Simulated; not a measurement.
# Al2O3: interstitial H

Aim: put interstitial H into a supercell of Al2O3 (Pnnm host), relax it, and see where its spin, its levels and any extra charge sit.

Computed with an electronic-structure code (DFT PBE, scalar-relativistic, plane waves, PAW, unless a step's input says otherwise).

## (1) The structure to begin with

It takes space group Pnnm (No. 58, orthorhombic). Conventional cell: a = 4.614 Å, b = 9.563 Å, c = 3.120 Å, α = 90.00°, β = 90.00°, γ = 90.00°. Around Al (site symmetry m) lie 4 O at 1.68 to 1.82 Å. O (site symmetry m) has 3 Al at 1.82 Å in its first shell of neighbours. O (site symmetry 2/m) has 2 Al at 1.68 Å in its first shell of neighbours.

As a file:

```
Al O
1.0
     0.00000    0.00000    9.35959
    -9.22755    0.00000   -3.11986
     4.61378   -9.56328    0.00000
Al O
24 36
Direct
  0.02640 0.57920 0.67543
  0.52640 0.07920 0.67543
  0.85973 0.07920 0.67543
  0.35973 0.57920 0.67543
  0.69307 0.57920 0.67543
  0.19307 0.07920 0.67543
  0.97360 0.42080 0.32457
  0.47360 0.92080 0.32457
  0.80693 0.92080 0.32457
  0.30693 0.42080 0.32457
  0.64027 0.42080 0.32457
  0.14027 0.92080 0.32457
  0.96793 0.90377 0.82457
  0.46793 0.40377 0.82457
  0.80126 0.40377 0.82457
  0.30126 0.90377 0.82457
  0.63459 0.90377 0.82457
  0.13459 0.40377 0.82457
  0.69874 0.09623 0.17543
  0.19874 0.59623 0.17543
  0.53208 0.59623 0.17543
  0.03207 0.09623 0.17543
  0.36541 0.09623 0.17543
  0.86541 0.59623 0.17543
  0.97945 0.43834 0.75305
  0.47945 0.93834 0.75305
  0.81278 0.93834 0.75305
  0.31278 0.43834 0.75305
  0.64611 0.43834 0.75305
  0.14611 0.93834 0.75305
  0.00000 0.00000 0.00000
  0.50000 0.50000 0.00000
  0.83333 0.50000 0.00000
  0.33333 0.00000 0.00000
  0.66667 0.00000 0.00000
  0.16667 0.50000 0.00000
  0.77157 0.31471 0.25305
  0.27157 0.81471 0.25305
  0.60490 0.81471 0.25305
  0.10490 0.31471 0.25305
  0.43824 0.31471 0.25305
  0.93824 0.81471 0.25305
  0.89510 0.68529 0.74695
  0.39510 0.18529 0.74695
  0.72843 0.18529 0.74695
  0.22843 0.68529 0.74695
  0.56176 0.68529 0.74695
  0.06176 0.18529 0.74695
  0.02055 0.56166 0.24695
  0.52055 0.06166 0.24695
  0.85389 0.06166 0.24695
  0.35389 0.56166 0.24695
  0.68722 0.56166 0.24695
  0.18722 0.06166 0.24695
  0.00000 0.50000 0.50000
  0.50000 0.00000 0.50000
  0.83333 0.00000 0.50000
  0.33333 0.50000 0.50000
  0.66667 0.50000 0.50000
  0.16667 0.00000 0.50000
```

The runs take a perfect supercell of 60 atoms; the defect goes to fractional position (0.750, 0.250, 0.917).

## (2) The perfect supercell

input.yaml reads:

```yaml
crystal:
  lattice:
    - [0.0, 0.0, 9.359586]
    - [-9.227554, 0.0, -3.119862]
    - [4.613777, -9.563279, 0.0]
  atoms:
    - { symbol: Al, position: [0.0264, 0.579201, 0.675427] }
    - { symbol: Al, position: [0.5264, 0.079201, 0.675427] }
    - { symbol: Al, position: [0.859734, 0.079201, 0.675427] }
    - { symbol: Al, position: [0.359734, 0.579201, 0.675427] }
    - { symbol: Al, position: [0.693067, 0.579201, 0.675427] }
    - { symbol: Al, position: [0.193067, 0.079201, 0.675427] }
    - { symbol: Al, position: [0.9736, 0.420799, 0.324573] }
    - { symbol: Al, position: [0.4736, 0.920799, 0.324573] }
    - { symbol: Al, position: [0.806933, 0.920799, 0.324573] }
    - { symbol: Al, position: [0.306933, 0.420799, 0.324573] }
    - { symbol: Al, position: [0.640266, 0.420799, 0.324573] }
    - { symbol: Al, position: [0.140266, 0.920799, 0.324573] }
    - { symbol: Al, position: [0.967925, 0.903774, 0.824573] }
    - { symbol: Al, position: [0.467925, 0.403774, 0.824573] }
    - { symbol: Al, position: [0.801258, 0.403774, 0.824573] }
    - { symbol: Al, position: [0.301258, 0.903774, 0.824573] }
    - { symbol: Al, position: [0.634591, 0.903774, 0.824573] }
    - { symbol: Al, position: [0.134591, 0.403774, 0.824573] }
    - { symbol: Al, position: [0.698742, 0.096226, 0.175427] }
    - { symbol: Al, position: [0.198742, 0.596226, 0.175427] }
    - { symbol: Al, position: [0.532075, 0.596226, 0.175427] }
    - { symbol: Al, position: [0.032075, 0.096226, 0.175427] }
    - { symbol: Al, position: [0.365409, 0.096226, 0.175427] }
    - { symbol: Al, position: [0.865409, 0.596226, 0.175427] }
    - { symbol: O, position: [0.979448, 0.438343, 0.753051] }
    - { symbol: O, position: [0.479448, 0.938343, 0.75305] }
    - { symbol: O, position: [0.812781, 0.938343, 0.75305] }
    - { symbol: O, position: [0.312781, 0.438343, 0.75305] }
    - { symbol: O, position: [0.646114, 0.438342, 0.753049] }
    - { symbol: O, position: [0.146114, 0.938342, 0.753049] }
    - { symbol: O, position: [0.0, 0.0, 0.0] }
    - { symbol: O, position: [0.5, 0.5, 0.0] }
    - { symbol: O, position: [0.833333, 0.5, 0.0] }
    - { symbol: O, position: [0.333333, 0.0, 0.0] }
    - { symbol: O, position: [0.666667, 0.0, 0.0] }
    - { symbol: O, position: [0.166667, 0.5, 0.0] }
    - { symbol: O, position: [0.771569, 0.314707, 0.25305] }
    - { symbol: O, position: [0.271569, 0.814707, 0.25305] }
    - { symbol: O, position: [0.604902, 0.814707, 0.25305] }
    - { symbol: O, position: [0.104902, 0.314707, 0.25305] }
    - { symbol: O, position: [0.438236, 0.314708, 0.253051] }
    - { symbol: O, position: [0.938236, 0.814708, 0.253051] }
    - { symbol: O, position: [0.895097, 0.685292, 0.74695] }
    - { symbol: O, position: [0.395098, 0.185293, 0.746951] }
    - { symbol: O, position: [0.728431, 0.185293, 0.746951] }
    - { symbol: O, position: [0.228431, 0.685293, 0.746951] }
    - { symbol: O, position: [0.561764, 0.685292, 0.74695] }
    - { symbol: O, position: [0.061764, 0.185292, 0.746949] }
    - { symbol: O, position: [0.020552, 0.561657, 0.246949] }
    - { symbol: O, position: [0.520552, 0.061657, 0.246949] }
    - { symbol: O, position: [0.853886, 0.061658, 0.24695] }
    - { symbol: O, position: [0.353886, 0.561658, 0.24695] }
    - { symbol: O, position: [0.687219, 0.561657, 0.246949] }
    - { symbol: O, position: [0.187219, 0.061657, 0.24695] }
    - { symbol: O, position: [0.0, 0.5, 0.5] }
    - { symbol: O, position: [0.5, 0.0, 0.5] }
    - { symbol: O, position: [0.833333, 0.0, 0.5] }
    - { symbol: O, position: [0.333333, 0.5, 0.5] }
    - { symbol: O, position: [0.666667, 0.5, 0.5] }
    - { symbol: O, position: [0.166667, 0.0, 0.5] }
basis:
  ecutwfc: 420
  fft_grid_basis: typed
kpoints:
  mp_grid: { grid: [2, 2, 1] }
hamiltonian:
  xc: pbe
  pseudopotentials: { kind: paw }
scf:
  occupations: { method: gaussian, width: 0.05 }
output:
  forces: true
  stress: false
  eigenvalues: true
  bader: false
  write_density: true
  volumetric_format: npy
```

The run is started by

```console
$ dft run input.yaml --threads 4 --pin off --max-ram 10240MiB --backend cpu --events-out ev --progress --plain --runs-dir out
```

Output (excerpt; [...] marks lines left out):

```text
Warning: the atoms were moved onto the symmetric positions of the space group found under crystal.symmetry.tolerance 1.0e-5 (fractional; no operation is sought that the atoms, as they stand in a round, miss by more than twice it, and no atom is moved by as much as it), and the run uses [...]
Warning: RAYON_NUM_THREADS=4 ignored (pool sized by the plan → 4); use --threads N
[...]
Pseudopotentials: kind: paw
Pseudopotential: Al, paw, valence charge 3, recommended cutoff 420 eV (normal), Al.paw
Pseudopotential: O, paw, valence charge 6, recommended cutoff 420 eV (normal), O.paw
Functional definition: PBE
[...]
Crystal: 60 atoms, lattice volume = 825.943 Å³
Basis set: ecut = 420 eV, 16159 PW (Γ), exchange–correlation on 128×144×144 points (8 copies of the dense FFT grid, shifted against one another)
[...]
k-points: 4
[...]
SCF iter   1: F=—  HF=-33411.898836 eV  |F-HF|=—  |Δ(HF+E_count)|=         —  Δρ=1.46e-3  dr2=1.13e-2  ethr=1.77e-3  ⟨swp⟩=6.0  Hψ=3638  notcnv=0  defer=73
[...]
SCF iter   8: F=-33411.898056 eV  HF=-33411.898056 eV  |F-HF|=6.03e-8  |Δ(HF+E_count)|=   5.27e-9  Δρ=3.91e-6  dr2=8.29e-8  ethr=3.47e-11  ⟨swp⟩=9.5  Hψ=3278  notcnv=0
[...]
SCF converged after 8 iterations
Free energy (F): -33411.898056 eV
[...]
E sigma→0 (E₀):  -33411.898056 eV
Fermi energy:    4.610321 eV
[...]
--- Forces (eV/Å), atoms counted from 1 ---
  atom   1  Al     0.04722227    -0.02612818    -0.00001431
  atom   2  Al     0.04722227    -0.02612818    -0.00001431
  atom   3  Al     0.04722227    -0.02612818    -0.00001431
  atom   4  Al     0.04722227    -0.02612818    -0.00001431
  atom   5  Al     0.04722227    -0.02612818    -0.00001431
  atom   6  Al     0.04722227    -0.02612818    -0.00001431
  atom   7  Al    -0.04722227     0.02612818     0.00001431
  atom   8  Al    -0.04722227     0.02612818     0.00001431
[...]
--- Band table (eV) ---
[...]
```

Run time: 7.4 s. Hardware: 4 threads of AMD EPYC 7R13 (Zen 3), shared host; peak memory 3.1 GiB.

## (3) Relaxing the defect cell

Atoms within 3.2 Å of the site are nudged at random by about 0.03 Å, and the nearest get small starting moments, so that symmetry and spin can break.

input.yaml, as its differences from that of step 2:

```diff
@@ -7,4 +7,4 @@
     - { symbol: Al, position: [0.0264, 0.579201, 0.675427] }
-    - { symbol: Al, position: [0.5264, 0.079201, 0.675427] }
-    - { symbol: Al, position: [0.859734, 0.079201, 0.675427] }
+    - { symbol: Al, position: [0.5262199579, 0.0786857804, 0.6728606699] }
+    - { symbol: Al, position: [0.8619352933, 0.0833670807, 0.6771756223] }
     - { symbol: Al, position: [0.359734, 0.579201, 0.675427] }
@@ -20,5 +20,5 @@
     - { symbol: Al, position: [0.467925, 0.403774, 0.824573] }
-    - { symbol: Al, position: [0.801258, 0.403774, 0.824573] }
+    - { symbol: Al, position: [0.7956370061, 0.3980538346, 0.8240471214], spin: 0.5 }
     - { symbol: Al, position: [0.301258, 0.903774, 0.824573] }
-    - { symbol: Al, position: [0.634591, 0.903774, 0.824573] }
+    - { symbol: Al, position: [0.6289979048, 0.9051716095, 0.8202866536] }
     - { symbol: Al, position: [0.134591, 0.403774, 0.824573] }
@@ -29,6 +29,6 @@
     - { symbol: Al, position: [0.365409, 0.096226, 0.175427] }
-    - { symbol: Al, position: [0.865409, 0.596226, 0.175427] }
+    - { symbol: Al, position: [0.8691652797, 0.5941453451, 0.1778672111] }
     - { symbol: O, position: [0.979448, 0.438343, 0.753051] }
-    - { symbol: O, position: [0.479448, 0.938343, 0.75305] }
-    - { symbol: O, position: [0.812781, 0.938343, 0.75305] }
+    - { symbol: O, position: [0.4796620852, 0.936167362, 0.7566966101] }
+    - { symbol: O, position: [0.8115278309, 0.9393320474, 0.7573052512] }
     - { symbol: O, position: [0.312781, 0.438343, 0.75305] }
@@ -38,5 +38,5 @@
     - { symbol: O, position: [0.5, 0.5, 0.0] }
-    - { symbol: O, position: [0.833333, 0.5, 0.0] }
+    - { symbol: O, position: [0.829859145, 0.5026338608, 0.0038546442], spin: 0.5 }
     - { symbol: O, position: [0.333333, 0.0, 0.0] }
-    - { symbol: O, position: [0.666667, 0.0, 0.0] }
+    - { symbol: O, position: [0.6621681745, -0.0004663296, -0.004258775] }
     - { symbol: O, position: [0.166667, 0.5, 0.0] }
@@ -50,3 +50,3 @@
     - { symbol: O, position: [0.395098, 0.185293, 0.746951] }
-    - { symbol: O, position: [0.728431, 0.185293, 0.746951] }
+    - { symbol: O, position: [0.7315970624, 0.1902549372, 0.7506100799], spin: 0.5 }
     - { symbol: O, position: [0.228431, 0.685293, 0.746951] }
@@ -66,2 +66,5 @@
     - { symbol: O, position: [0.166667, 0.0, 0.5] }
+    - { symbol: H, position: [0.7562646339, 0.2529366789, 0.9201351639], spin: 0.5 }
+magnetization:
+  spin_polarized: true
 basis:
@@ -79,5 +82,10 @@
   stress: false
-  eigenvalues: true
+  eigenvalues: false
   bader: false
-  write_density: true
+  write_density: false
   volumetric_format: npy
+  populations: true
+relax:
+  adjacent_minimum: "off"
+  max_steps: 30
+  f_tol: 0.05
```

The run is started by

```console
$ dft run input.yaml --threads 4 --pin off --max-ram 10240MiB --backend cpu --events-out ev --progress --plain --runs-dir out
```

Output:

```text
settings of this run that can trade accuracy for cost: output.eigenvalues: false. Do not mix this run's numbers with those of runs without the same settings; the input reference describes each key
Warning: RAYON_NUM_THREADS=4 ignored (pool sized by the plan → 4); use --threads N
Engine: dft, x86_64-unknown-linux-gnu
[... 3 set-up lines as earlier in the session ...]
Pseudopotential: H, paw, valence charge 1, recommended cutoff 420 eV (normal), H.paw
[... 1 set-up line as earlier in the session ...]
  parameter kappa = 0.804
  parameter beta = 0.06672455060314922
  exchange = pbe_x(kappa = kappa, mu = beta*pi^2/3)
  correlation = pbe_c(beta = beta)
Crystal: 61 atoms, lattice volume = 825.943 Å³
Basis set: ecut = 420 eV, 16159 PW (Γ), exchange–correlation on 128×144×144 points (8 copies of the dense FFT grid, shifted against one another)
Bands: 207, of which v1, the nominal top of the filled ones, is band 145 counted from 1 (144 counted from 0)
Symmetry: 1 space group operations
Space group: P1 (ITA 1), of the structure as read, at distance tolerance 9.4e-5 Å
Magnetic group: BNS 1.1 (UNI 1), of the structure as read, at distance tolerance 9.4e-5 Å
k-points: 4
Non-local potential: Al, projectors of the file, l = 0: 2, l = 1: 2, l = 2: 1
Non-local potential: O, projectors of the file, l = 0: 2, l = 1: 2, l = 2: 1
Non-local potential: H, projectors of the file, l = 0: 2, l = 1: 1
PAW form: soft (Blöchl's): semilocal exchange-correlation on the pseudo side does not see the compensation charge
PAW one-centre angular grid: Al, 110 points (default); XC on 64 Gauss nodes
PAW one-centre angular grid: O, 110 points (default); XC on 64 Gauss nodes
PAW one-centre angular grid: H, 110 points (default); XC on 64 Gauss nodes
Initial density: superposition of atomic densities (chi_scale 0.1, normalization cell, long waves kept (reshape's long-wave potential 0.06 eV rms))
Starting moments: Σ|m| = 2 μB on 4 of 61 sites
Initial wavefunctions: pseudopotential atomic-orbital guess
Functional: x = pbe(κ = 0.804, μ = 0.2195149727645171), c = pbe(β = 0.06672455060314922)
SCF iter   1: F=—  HF=-33460.284548 eV  |F-HF|=—  |Δ(HF+E_count)|=         —  Δρ=6.13e-2 (↑5.94e-2 ↓6.13e-2)  dr2=1.28e2  dr2_m=3.25e-1  M=1.000 μB ∫|m|=1.085 μB  β_m=0.30  ethr=3.10e-3  ⟨swp⟩=6.0  Hψ=6590  notcnv=0  defer=274
preconditioner: auto → Resta (q_TF=auto, 2.290 Å⁻¹)  ε∞=2.8  [insulator: Δε(μ)=1.296 eV  Ē_g=16.582 eV  σ=0.050 eV  W_gap=1.00  n_scr=168 (ndim 8)  ℏωp=22.0 eV  f_vac=0.055  D(μ)=0.00/eV (n_scr^D=0)  ε∞_Penn≈2.8]
spin=Collinear: Resta preconditioning applied to the charge; magnetization (m = ρ↑ − ρ↓) channel mixes plain (no charge-response kernel on spin).
SCF iter   2: F=—  HF=-33430.042436 eV  |F-HF|=—  |Δ(HF+E_count)|=    3.02e1  Δρ=2.57e-2 (↑2.48e-2 ↓2.57e-2)  dr2=2.49e1  dr2_m=1.56e-1  M=1.000 μB ∫|m|=1.077 μB  β_m=0.30  ethr=3.10e-3  ⟨swp⟩=3.0  Hψ=3147  notcnv=0  defer=448
SCF iter   3: F=—  HF=-33424.527865 eV  |F-HF|=—  |Δ(HF+E_count)|=    5.51e0  Δρ=1.57e-2 (↑1.57e-2 ↓1.55e-2)  dr2=4.16e0  dr2_m=7.79e-2  M=1.000 μB ∫|m|=1.075 μB  β_m=0.30  ethr=3.10e-3  ⟨swp⟩=2.0  Hψ=2788  notcnv=0  defer=452
SCF iter   4: F=—  HF=-33424.199995 eV  |F-HF|=—  |Δ(HF+E_count)|=   3.28e-1  Δρ=3.38e-3 (↑3.01e-3 ↓3.38e-3)  dr2=1.84e-1  dr2_m=4.05e-2  M=1.000 μB ∫|m|=1.059 μB  β_m=0.30  ethr=1.44e-3  ⟨swp⟩=3.0  Hψ=2384  notcnv=0  defer=456
SCF iter   5: F=—  HF=-33424.259623 eV  |F-HF|=—  |Δ(HF+E_count)|=   5.96e-2  Δρ=2.25e-3 (↑2.17e-3 ↓2.25e-3)  dr2=4.87e-2  dr2_m=2.20e-2  M=1.000 μB ∫|m|=1.055 μB  β_m=0.30  ethr=6.36e-5  ⟨swp⟩=2.5  Hψ=2014  notcnv=0  defer=455
SCF iter   6: F=—  HF=-33424.307168 eV  |F-HF|=—  |Δ(HF+E_count)|=   4.75e-2  Δρ=1.51e-3 (↑1.51e-3 ↓1.51e-3)  dr2=1.60e-2  dr2_m=1.23e-2  M=1.000 μB ∫|m|=1.052 μB  β_m=0.30  ethr=1.69e-5  ⟨swp⟩=2.0  Hψ=2045  notcnv=0  defer=455
[... 147 lines left out ...]
    - { symbol: O, position: [0.7519025145538409, 0.2558698244787952, 0.2733130261646659] }
    - { symbol: O, position: [0.2530427770978374, 0.7587997423535496, 0.28004886597858203] }
    - { symbol: O, position: [0.5862779615740985, 0.7590295878982849, 0.2802223877673709] }
    - { symbol: O, position: [0.08567337866437257, 0.2564186642967575, 0.273599356743694] }
    - { symbol: O, position: [0.41866112631680574, 0.25639239969729116, 0.2737798223703471] }
    - { symbol: O, position: [0.9192061476128974, 0.7579102561064703, 0.2807496992889612] }
    - { symbol: O, position: [0.9139557521740683, 0.7412847854647161, 0.7171817286275556] }
    - { symbol: O, position: [0.41450358346862265, 0.24392972755811, 0.7236131905032444] }
    - { symbol: O, position: [0.7481012062753964, 0.2445160968235126, 0.7242638690768167] }
    - { symbol: O, position: [0.2469767738503021, 0.7414766724056243, 0.7170645888858567] }
    - { symbol: O, position: [0.5807234684449855, 0.7423415586171309, 0.7169935094423745] }
    - { symbol: O, position: [0.08139294822461393, 0.24371308688543625, 0.7235184007871963] }
    - { symbol: O, position: [-0.00640655724578823, 0.4799730672159004, 0.21886603304492955] }
    - { symbol: O, position: [0.4931729359933945, -0.019516322655326976, 0.2241048952351519] }
    - { symbol: O, position: [0.8269644401133657, -0.020271250845136965, 0.22332211576386238] }
    - { symbol: O, position: [0.3264625060648551, 0.47922927622667305, 0.21809489350041125] }
    - { symbol: O, position: [0.6592703484918846, 0.47941221324482913, 0.2182249143080863] }
    - { symbol: O, position: [0.15962001260506298, -0.020435598233419866, 0.22309655604791118] }
    - { symbol: O, position: [-0.0013219727989647323, 0.49655148003081456, 0.49587591883359344] }
    - { symbol: O, position: [0.5003977501736014, 0.000871537053569793, 0.5026691058332686] }
    - { symbol: O, position: [0.8339268279244533, 0.0028447945666773555, 0.5016225135637313] }
    - { symbol: O, position: [0.3328685333249854, 0.49873311880623233, 0.49583734926173617] }
    - { symbol: O, position: [0.6661731178653736, 0.49862119170637964, 0.49541637660868365] }
    - { symbol: O, position: [0.16689615434429406, 0.0008057281252479842, 0.5019278589394296] }
    - { symbol: H, position: [0.7490657003611909, 0.2501123094225628, 0.9992556640251037] }
--- Löwdin populations: 61 sites ---
  site symbol       q [e]    m [muB]
     0     Al      1.6114     0.0003
     1     Al      1.6143     0.0003
     2     Al      1.6141     0.0004
     3     Al      1.6122     0.0005
     4     Al      1.6123     0.0006
     5     Al      1.6117     0.0001
     6     Al      1.6141     0.0003
     7     Al      1.6114     0.0003
     8     Al      1.6122     0.0006
     9     Al      1.6117     0.0001
    10     Al      1.6143     0.0003
    11     Al      1.6124     0.0005
    12     Al      1.6142     0.0006
    13     Al      1.6116     0.0003
    14     Al      1.6128    -0.0018
    15     Al      1.6139     0.0006
    16     Al      1.6518     0.0084
    17     Al      1.6113     0.0001
    18     Al      1.6128    -0.0018
    19     Al      1.6140     0.0006
    20     Al      1.6140     0.0006
    21     Al      1.6113     0.0003
    22     Al      1.6116     0.0001
    23     Al      1.6525     0.0088
    24      O      6.8464     0.0003
    25      O      6.8442     0.0102
    26      O      6.8440     0.0098
    27      O      6.8461     0.0001
    28      O      6.8460     0.0003
    29      O      6.8462     0.0001
    30      O      6.8856     0.0007
    31      O      6.8856     0.0007
    32      O      6.8680     0.0667
    33      O      6.8855     0.0005
    34      O      6.8678     0.0674
    35      O      6.8857     0.0005
    36      O      6.8447     0.0052
    37      O      6.8463     0.0003
    38      O      6.8460     0.0003
    39      O      6.8464     0.0000
    40      O      6.8464     0.0000
    41      O      6.8425     0.0002
    42      O      6.8459     0.0003
    43      O      6.8463     0.0000
    44      O      6.8445     0.0050
    45      O      6.8463     0.0003
    46      O      6.8424     0.0002
    47      O      6.8463     0.0000
    48      O      6.8440     0.0101
    49      O      6.8464     0.0003
    50      O      6.8461     0.0003
    51      O      6.8463     0.0001
    52      O      6.8442     0.0104
    53      O      6.8462     0.0001
    54      O      6.8861     0.0001
    55      O      6.8861     0.0001
    56      O      6.8860     0.0001
    57      O      6.8862     0.0001
    58      O      6.8859     0.0001
    59      O      6.8863     0.0001
    60      H      0.9540     0.7851
  spilling = 0.008225 (of n_electrons = 289.000000)
settings of this run that can trade accuracy for cost: output.eigenvalues: false. Do not mix this run's numbers with those of runs without the same settings; the input reference describes each key
```

Wall time 5.5 min (4 threads of AMD EPYC 7R13 (Zen 3), shared host); peak memory 3.6 GiB.

```tsv
step	energy from step 1 (eV)	largest force component (eV/Å)
1	0.000	2.379
2	-0.627	1.309
3	-0.978	0.390
4	-1.104	0.181
5	-1.196	0.114
6	-1.259	0.059
7	-1.307	0.052
8	-1.349	0.124
9	-1.395	0.318
10	-1.460	0.244
11	-1.472	0.154
12	-1.489	0.068
13	-1.502	0.078
14	-1.518	0.069
15	-1.534	0.064
16	-1.547	0.044
17	-1.547	0.044
18	-1.554	0.033
19	-1.510	0.844
20	-1.555	0.047
```

(Part 1 of 3 ends here.)
